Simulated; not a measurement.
# La2Fe2Se2O3 (I4/mmm): seeking the equilibrium cell, part 2 of 4

Where does the pressure of La2Fe2Se2O3 (I4/mmm) vanish?

DFT PBE+U (U_eff = 4 eV on Fe 3d), scalar-relativistic, plane waves, PAW. Earlier steps stand in the parts before.

## 3. The same volume, run 2

The input, input.yaml:

```yaml
crystal:
  lattice:
    - [-2.0608245057, 2.0608395062, 9.4894935136]
    - [2.0608245057, -2.0608395062, 9.4894935136]
    - [2.0608245057, 2.0608395062, -9.4894935136]
  atoms:
    - { symbol: La, position: [0.3136675, 0.3136675, 0.0] }
    - { symbol: La, position: [0.6863325, 0.6863325, 0.0] }
    - { symbol: Fe, position: [0.0, 0.5, 0.5], spin: 4.0 }
    - { symbol: Fe, position: [0.5, 0.0, 0.5], spin: 4.0 }
    - { symbol: Se, position: [0.902149, 0.902149, 0.0] }
    - { symbol: Se, position: [0.097851, 0.097851, 0.0] }
    - { symbol: O, position: [0.5, 0.5, 0.0] }
    - { symbol: O, position: [0.250001, 0.750001, 0.5] }
    - { symbol: O, position: [0.749999, 0.249999, 0.5] }
basis:
  ecutwfc: 420
  ecutrho_ratio: 4
kpoints:
  mp_grid: { grid: [6, 6, 6] }
hamiltonian:
  xc: pbe
  hubbard: { sites: [{ species: Fe, l: d, u_eff: 4.0 }] }
scf:
  occupations: { method: gaussian, width: 0.05 }
  lower_state_search: "off"
output:
  forces: true
  stress: true
  eigenvalues: true
  populations: true
  hubbard: { sites: [{ species: La, l: f }, { species: Fe, l: d }] }
magnetization:
  spin_polarized: true
checkpoint:
  read: start.run
  write: ck
  compress: false
  write_wavefunctions: false
  write_every: 100000
```

start.run is the folder with the converged state of an earlier run on this cell.

Command:

```sh
$ dft run input.yaml --threads 8 --pin off --max-ram 22528MiB --backend cpu --events-out ev --progress --plain --runs-dir out
```

What it wrote:

```text
Warning: 8 symmetry operations that the atoms keep within the bar at which the run's group was sought (crystal.symmetry.tolerance 1.0e-5, or twice it) were not taken beside the 8 unitary ones that the detection took (of a slab, those that keep its plane). If the more symmetric cell is meant, write the vectors of crystal.lattice to more decimals, or, with the positions in fractional coordinates, give it by lengths and angles (which lays the cell in the standard orientation, to which the deck's other Cartesian keys then refer), with the lengths that are meant to be equal typed equal, the angles likewise, and each angle that the symmetry fixes typed at its exact value (of a frozen-density pass: in the run whose state it reads). The detection then takes those 8 too, where the atoms keep them as a group. The lattice (crystal.lattice as typed, or as saved on a frozen-density pass laid at its state's geometry) misses each of them by more than the tolerance, the farthest off changing a squared length by the fraction 1.5e-5. The run does not impose them: its cell is that one, or, where this deck is also told that its lattice was moved onto its group, that cell laid onto the operations that were taken. If the cell is strained on purpose, what lies past the tolerance is rightly left out.
Warning: RAYON_NUM_THREADS=8 ignored (pool sized by the plan → 8); use --threads N
basis.fft_grid_basis auto: the FFT boxes are laid along the combinations [[1, 0, 1], [0, 1, 1], [0, 0, 1]] of the cell's own vectors, 4.122, 4.122 and 9.927 Å long. The dense box has 30×30×72 points. Along the cell's own vectors, as sized, it would have 72×72×72, 5.76 times as many. Of the 8 symmetry operations that the crystal satisfies within crystal.symmetry.tolerance (time reversal apart; of a slab, those that keep its plane) the dense box along the cell's own vectors carries 8, and the one as laid loses 6 of those. basis.fft_grid_basis: typed keeps the cell's own vectors: state it where this run's energies or levels are differenced outside the engine with another run's, or held beside a run that keeps those vectors.
La: projections on atomic orbitals take those of the free atom [Kr 4d10] 4f0 5s2 5p6 5d1 6s2, of charge +0.00 (hamiltonian.pseudopotentials.projection_atoms); the dataset's partial waves leave at most 1.9e-5 of an orbital's norm unspanned inside its sphere
Fe: projections on atomic orbitals take those of the free atom [Ne] 3s2 3p6 3d6 4s2, of charge +0.00 (hamiltonian.pseudopotentials.projection_atoms); the dataset's partial waves leave at most 1.1e-6 of an orbital's norm unspanned inside its sphere
Se: projections on atomic orbitals take those of the free atom [Ar] 3d10 4s2 4p4, of charge +0.00 (hamiltonian.pseudopotentials.projection_atoms); the dataset's partial waves leave at most 2.3e-6 of an orbital's norm unspanned inside its sphere
O: projections on atomic orbitals take those of the free atom [He] 2s2 2p4, of charge +0.00 (hamiltonian.pseudopotentials.projection_atoms); the dataset's partial waves leave at most 1.9e-8 of an orbital's norm unspanned inside its sphere
Engine: dft, x86_64-unknown-linux-gnu
Pseudopotentials: kind: paw
Pseudopotential: La, paw, valence charge 11, recommended cutoff 420 eV (normal), La.paw
Pseudopotential: Fe, paw, valence charge 16, recommended cutoff 420 eV (normal), Fe.paw
Pseudopotential: Se, paw, valence charge 16, recommended cutoff 420 eV (normal), Se.paw
Pseudopotential: O, paw, valence charge 6, recommended cutoff 420 eV (normal), O.paw
Functional definition: PBE
  parameter kappa = 0.804
  parameter beta = 0.06672455060314922
  exchange = pbe_x(kappa = kappa, mu = beta*pi^2/3)
  correlation = pbe_c(beta = beta)
Crystal: 9 atoms, lattice volume = 161.209 Å³
Basis set: ecut = 420 eV, 3179 PW (Γ), FFT grids on a1+a3, a2+a3, a3, exchange–correlation on 60×60×144 points (8 copies of the dense FFT grid, shifted against one another)
Bands: 68, of which v1, the nominal top of the filled ones, is band 52 counted from 1 (51 counted from 0)
Symmetry: 8 space group operations
k-points: 46 of 216
Non-local potential: La, projectors of the file, l = 0: 3, l = 1: 2, l = 2: 2, l = 3: 3
Non-local potential: Fe, projectors of the file, l = 0: 3, l = 1: 2, l = 2: 3, l = 3: 1
Non-local potential: Se, projectors of the file, l = 0: 2, l = 1: 2, l = 2: 3, l = 3: 1
Non-local potential: O, projectors of the file, l = 0: 2, l = 1: 2, l = 2: 1
PAW form: soft (Blöchl's): semilocal exchange-correlation on the pseudo side does not see the compensation charge
PAW one-centre angular grid: La, 590 points (default); XC on 64 Gauss nodes
PAW one-centre angular grid: Fe, 590 points (default); XC on 64 Gauss nodes
PAW one-centre angular grid: Se, 590 points (default); XC on 64 Gauss nodes
PAW one-centre angular grid: O, 110 points (default); XC on 64 Gauss nodes
Initial density: read from a saved state, or passed on in memory by an earlier SCF of this step, an earlier step, the calling program or the single point that the run made first
Starting moments: Σ|m| = 8 μB on 2 of 9 sites; this step starts from the density that it was given
Initial wavefunctions: pseudopotential atomic-orbital guess
Functional: x = pbe(κ = 0.804, μ = 0.2195149727645171), c = pbe(β = 0.06672455060314922)
iter 1 solved again at ethr=1.56e-7 eV; its pass at ethr=3.10e-3 eV (dr2=1.63e-4 eV) is discarded
SCF iter   1: F=—  HF=-34109.618605 eV  |F-HF|=—  |Δ(HF+E_count)|=         —  Δρ=1.52e-5 (↑1.51e-5 ↓1.52e-5)  dr2=1.63e-6  dr2_m=6.84e-8  M=0.000 μB ∫|m|=7.531 μB  β_m=0.30  ethr=1.56e-7  ⟨swp⟩=3.9  Hψ=43188  notcnv=0
preconditioner: auto → Resta (q_TF=auto, 2.536 Å⁻¹)  ε∞=5.8  [insulator: Δε(μ)=2.301 eV  Ē_g=10.640 eV  σ=0.050 eV  W_gap=1.00  n_scr=50 (ndim 8)  ℏωp=23.4 eV  f_vac=0.000  D(μ)=0.00/eV (n_scr^D=0)  ε∞_Penn≈5.8]
spin=Collinear: Resta preconditioning applied to the charge; magnetization (m = ρ↑ − ρ↓) channel mixes plain (no charge-response kernel on spin).
SCF iter   2: F=—  HF=-34109.618604 eV  |F-HF|=—  |Δ(HF+E_count)|=   1.42e-6  Δρ=1.01e-5 (↑1.00e-5 ↓1.01e-5)  dr2=6.21e-7  dr2_m=3.88e-8  M=0.000 μB ∫|m|=7.531 μB  β_m=0.54  ethr=1.57e-9  ⟨swp⟩=2.1  Hψ=10349  notcnv=0
SCF iter   3: F=-34109.618604 eV  HF=-34109.618604 eV  |F-HF|=8.37e-9  |Δ(HF+E_count)|=   1.05e-7  Δρ=4.52e-6 (↑4.44e-6 ↓4.52e-6)  dr2=9.42e-8  dr2_m=8.16e-9  M=0.000 μB ∫|m|=7.531 μB  ethr=9.62e-11  ⟨swp⟩=3.8  Hψ=21880  notcnv=0
WARN: the starting moments were not kept: 1 of 2 ended reversed and 1 kept their direction, counting a site from 0.1 of the cell's largest site moment. The largest reversed, site 3 (counted from 0, in the order of the report's site_moments_mub), started with +4.0 μB and closes at -3.3e0 μB in its sphere. The net magnetisation is 0.0e0 μB in size, at most 0.1 of the 8 μB that the starting moments add up to as vectors. The SCF closed on another magnetic arrangement than the starting moments describe; that does not show which of the two is lower. This SCF took its magnetisation from a saved state (the deck's checkpoint.read, a session's seed or a resume), or from the single point or search that the run made first, and not from the starting moments. Where the run's atoms have moved since that state, how it is taken is a key of its own (checkpoint.density_extrapolation: follow_atoms, where typed, takes the whole of its magnetisation to them with its atoms, but for some exceptions; the density_extrapolation keyword of a session's seed is the same key). To be rid of a resumed run's state, run its deck in a fresh run directory. To be rid of the state of a single point that the run made first, give starting moments in the input or, where a deck that gives them still makes one, type scf.lower_state_search: off. To try another start, run it without that state.
SCF 1 converged in 3 iterations: F = -34109.618604 eV  dr2 = 9.42e-8
SCF converged after 3 iterations
Magnetization: 0.0000 μB (52.0000 up, 52.0000 down)
Absolute magnetization: 7.5342 μB (∫|ρ↑−ρ↓|, with the PAW one-centre terms)
Spin contamination: 3.9650 ħ² per cell (⟨S²⟩ above its minimum at these occupations)
Per-site moments (μB) at R_I (Å): [(2.8316652530730658e-8, 0.9854389813799485), (2.8316652176553036e-8, 0.9854389813799482), (3.304061175558741, 0.8500962963074998), (-3.3040498554154927, 0.8500901086012499), (-5.301208176732123e-7, 1.1443337222385923), (-5.301208173659094e-7, 1.1443337222385919), (-1.6258096916434506e-6, 0.8500901086012499), (-1.5137632711861638e-8, 0.9854389813799485), (-1.5137632861824387e-8, 0.9854389813799482)]
Free energy (F): -34109.618604 eV
Harris-Foulkes:  -34109.618604 eV  (|F-HF|=8.37e-9)
Internal energy: -34109.618604 eV  (E = F + TS)
E sigma→0 (E₀):  -34109.618604 eV
Fermi energy:    11.534840 eV
--- Per-component energies (eV) ---
  E_band       = -1401.567071
  E_kinetic    = 1827.428290
  E_local      = -14024.350271  (includes V_loc(G=0)·N_el)
  E_nonlocal   = -393.904729
  E_hartree    = 6345.802342
  E_xc         = -939.580643
  E_vxc        = -1071.132826  (∫ρ·V_xc dr)
  E_hubbard    = 1.565634  (on-site DFT+U / exact-exchange correction)
  E_vhub       = -22.137065  (the Hubbard potential's part of the band-sum identity)
  E_paw        = -17873.374128  (= ΣΔE_a)
  E_vpaw       = -409.095629  (= ΣTr[D̂ρ^β])
  E_aug_tail   = 0.007502  (compensation charges beyond the density's cutoff)
  E_ewald      = -9053.212602
  E_smearing   = -0.000000  (= −TS)
  E_closure    = 0.000000  (closes the sum)
  Σ components = -34109.618604   (vs F -34109.618604, Δ=0.00e0)
--- Forces (eV/Å), atoms counted from 1 ---
  atom   1  La    -0.00000000     0.00000000     0.05453737
  atom   2  La     0.00000000    -0.00000000    -0.05453737
  atom   3  Fe     0.00000000    -0.00000000     0.00000000
  atom   4  Fe    -0.00000000    -0.00000000     0.00000000
  atom   5  Se    -0.00000000     0.00000000     0.04239199
  atom   6  Se     0.00000000    -0.00000000    -0.04239199
  atom   7  O     -0.00000000     0.00000000     0.00000000
  atom   8  O      0.00000000     0.00000000    -0.00010892
  atom   9  O     -0.00000000    -0.00000000     0.00010892
  max |Σ_I F_I| component: 6.93e-18 eV/Å
--- Stress (GPa, compression-positive) ---
       -0.039189      -0.000000       0.000000
       -0.000000      -0.040034      -0.000000
        0.000000      -0.000000       0.130715
  P = ⅓ Tr σ = 0.0172 GPa (0.172 kbar)
--- Band table (eV; the first three rows and the last of 92) ---
  k-point 0 ↑: bands = ["-78.6649", "-74.5393", "-45.6683", "-44.2601", "-44.1760", "-40.9445", "-40.5762", "-40.4976", "-35.7823", "-35.7823", "-35.7816", "-35.7814", "-35.7814", "-35.7813", "-35.7804", "-35.7804", "-35.7775", "-35.7769", "-20.7131", "-20.5141", "-7.7442", "-7.5960", "-6.3763", "-4.5631", "-4.5615", "-4.2686", "-4.1010", "-4.0993", "-3.0669", "-1.4350", "-1.1304", "5.1590", "5.2626", "5.2639", "5.4143", "6.2395", "6.2460", "6.3230", "6.4879", "7.1036", "7.3102", "7.3214", "7.5881", "7.8262", "8.3752", "8.3789", "9.0184", "9.3973", "9.8345", "9.8637", "10.1150", "10.2033", "12.9117", "13.0125", "13.1695", "13.2169", "13.5032", "13.7884", "13.9078", "13.9846", "14.2460", "14.2476", "14.2530", "14.2786", "14.2849", "14.2889", "14.3177", "14.3894"]
[... 3 lines left out ...]
Occupation matrices written to <dir>
--- Löwdin populations: 9 sites ---
  site symbol       q [e]    m [muB]
     0     La     10.2046     0.0000
     1     La     10.2046     0.0000
     2     Fe     14.9074     3.6083
     3     Fe     14.9074    -3.6083
     4     Se     16.6863     0.0000
     5     Se     16.6863     0.0000
     6      O      7.0240    -0.0000
     7      O      6.5077     0.0000
     8      O      6.5077     0.0000
  spilling = 0.003499 (of n_electrons = 104.000000)
--- Occupation matrices: 4 shells (run DFT+U table (all-electron-ortho-atomic); ε = 1.23e-2) ---
  La0 f_4F: site group C2v (mm2)
  La0 f_4F up     Tr n = 0.1337  λ = 0.011 0.012 0.018 0.020 0.021 0.021 0.030  [7× z3 0.14 A1(0.29)]
  La0 f_4F dn     Tr n = 0.1337  λ = 0.011 0.012 0.018 0.020 0.021 0.021 0.030  [7× z3 0.14 A1(0.29)]
  La1 f_4F: site group C2v (mm2)
  La1 f_4F up     Tr n = 0.1337  λ = 0.011 0.012 0.018 0.020 0.021 0.021 0.030  [7× z3 0.14 A1(0.29)]
  La1 f_4F dn     Tr n = 0.1337  λ = 0.011 0.012 0.018 0.020 0.021 0.021 0.030  [7× z3 0.14 A1(0.29)]
  Fe2 d_3D: site group D2h (mmm)
  Fe2 d_3D up     Tr n = 4.9623  λ = 0.983 0.992 0.993 0.995 0.999  [5× z2 0.20 Ag(0.40)]
  Fe2 d_3D dn     Tr n = 1.3548  λ = 0.049 0.057 0.107 0.164 0.978  [2× yz 0.50 B1g(0.50) | xz 1.00 B2g(1.00) | x2-y2 0.76 Ag(1.00) | z2 0.76 Ag(1.00)]
  Fe3 d_3D: site group D2h (mmm)
  Fe3 d_3D up     Tr n = 1.3548  λ = 0.049 0.057 0.107 0.164 0.978  [2× xz 0.50 B2g(0.50) | yz 1.00 B3g(1.00) | x2-y2 0.76 Ag(1.00) | z2 0.76 Ag(1.00)]
  Fe3 d_3D dn     Tr n = 4.9623  λ = 0.983 0.992 0.993 0.995 0.999  [5× z2 0.20 Ag(0.40)]
  Tr n, λ and their labels are of the run-group-symmetrised matrices; stabiliser: 8 of 16 elements of G0×{1,Θ} (closed), max defect 1.9e-15 at τ = 2.6e-3
```

It took 24 s on 8 threads of Intel Xeon at 2.50GHz (Skylake/Cascade Lake), shared host; peak memory 1.6 GiB.

Read off: volume 17.912 Å³/atom, pressure 0.02 GPa, mesh gap 2.30 eV, moments in the atoms' spheres Fe 3.30, -3.30 μB.

[end of part 2 of 4]
